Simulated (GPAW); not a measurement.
**SmAl in GPAW: convergence with k mesh**

Input of the first run (k mesh 2 × 2 × 2); the others differ in this setting and in those tied to it:

File run.py:

```python
from ase.dft.bandgap import bandgap
from ase.io import read, write
from ase.units import GPa
from gpaw import GPAW, PW

atoms = read('POSCAR')
atoms.set_initial_magnetic_moments([5.0, 0.0])

calc = GPAW(mode=PW(800),
            xc='MGGA_X_R2SCAN+MGGA_C_R2SCAN',
            kpts={'size': (2, 2, 2), 'gamma': True},
            occupations={'name': 'fermi-dirac', 'width': 0.05},
            nbands=22,
            convergence={'density': 1e-05, 'energy': 1e-05},
            maxiter=100,
            txt='gpaw.txt')
atoms.calc = calc
energy = atoms.get_potential_energy()
forces = atoms.get_forces()
stress = atoms.get_stress()
calc.write('gs.gpw')
write('result.traj', atoms)
print(f'Energy: {energy:.6f} eV')
print('Forces (eV/A):')
print(forces.round(4))
print('Stress (GPa):', (stress / GPa).round(3))
print('Moments:', calc.get_magnetic_moments().round(3))
print('Fermi level:', round(calc.get_fermi_level(), 4), 'eV')
print(f'Gap: {bandgap(calc)[0]:.4f} eV, direct: {bandgap(calc, direct=True)[0]:.4f} eV')
```

The input POSCAR:

```
SmAl
1.0
    3.6711043000      0.0000000000      0.0000000000
    0.0000000000      3.6711043000      0.0000000000
    0.0000000000      0.0000000000      3.6711043000
Sm Al
1 1
Direct
    0.5000000000      0.5000000000      0.5000000000
    0.0000000000      0.0000000000      0.0000000000
```

Potentials or basis: GPAW PAW data sets (gpaw-data 1.2.1), pw.

Command:

```bash
$ OMP_NUM_THREADS=1 python run.py
```

The cell comes from a database or a generator and needn't be the stable form of this composition.

Hardware: 1 thread of Arm Neoverse V2, with other jobs on the host.

| k mesh | energy less the tightest run, at zero smearing (meV/atom) | pressure (GPa) | largest site moment (μB) | SCF cycles | CPU time (s) | peak memory (GiB) |
| --- | --- | --- | --- | --- | --- | --- |
| 2 × 2 × 2 | -130.15 | 6.87 | 5.52 | 22 | 53 | 0.97 |
| 3 × 3 × 3 | -71.04 | 3.08 | 5.47 | 21 | 51 | 0.97 |
| 4 × 4 × 4 | 9.55 | 2.93 | 5.50 | 18 | 88 | 0.98 |
| 5 × 5 × 5 | 16.50 | 3.09 | 5.50 | 18 | 86 | 0.98 |
| 6 × 6 × 6 | 3.61 | 3.74 | 5.53 | 18 | 150 | 1 |
| 7 × 7 × 7 | -9.85 | 3.65 | 5.52 | 18 | 150 | 1 |
| 8 × 8 × 8 | -4.08 | 3.45 | 5.49 | 18 | 250 | 1.1 |
| 10 × 10 × 10 | 0.00 | 3.55 | 5.50 | 18 | 380 | 1.1 |

Against the tightest run, the largest site moment stays within 0.02 μB from 7 × 7 × 7 on. Not settled before the last step: the energy (to 1 meV/atom), the pressure (to 0.1 GPa). Meshes of other sizes hit other points, so gaps and Fermi surfaces needn't settle smoothly. The tightest run that finished is the yardstick and may itself not be fully converged.

Caveat, for the tightest run too: one-centre terms of the f shell are cut off; the magnetic or orbital state may not be the lowest; the PAW data sets were made with another functional, which shifts forces and pressure a little; spin-orbit coupling is left out, which moves the levels of the heavy elements; without U or exact exchange the f levels are misplaced, which can shift volumes. The state reached can hang on the start; a lower one may exist.
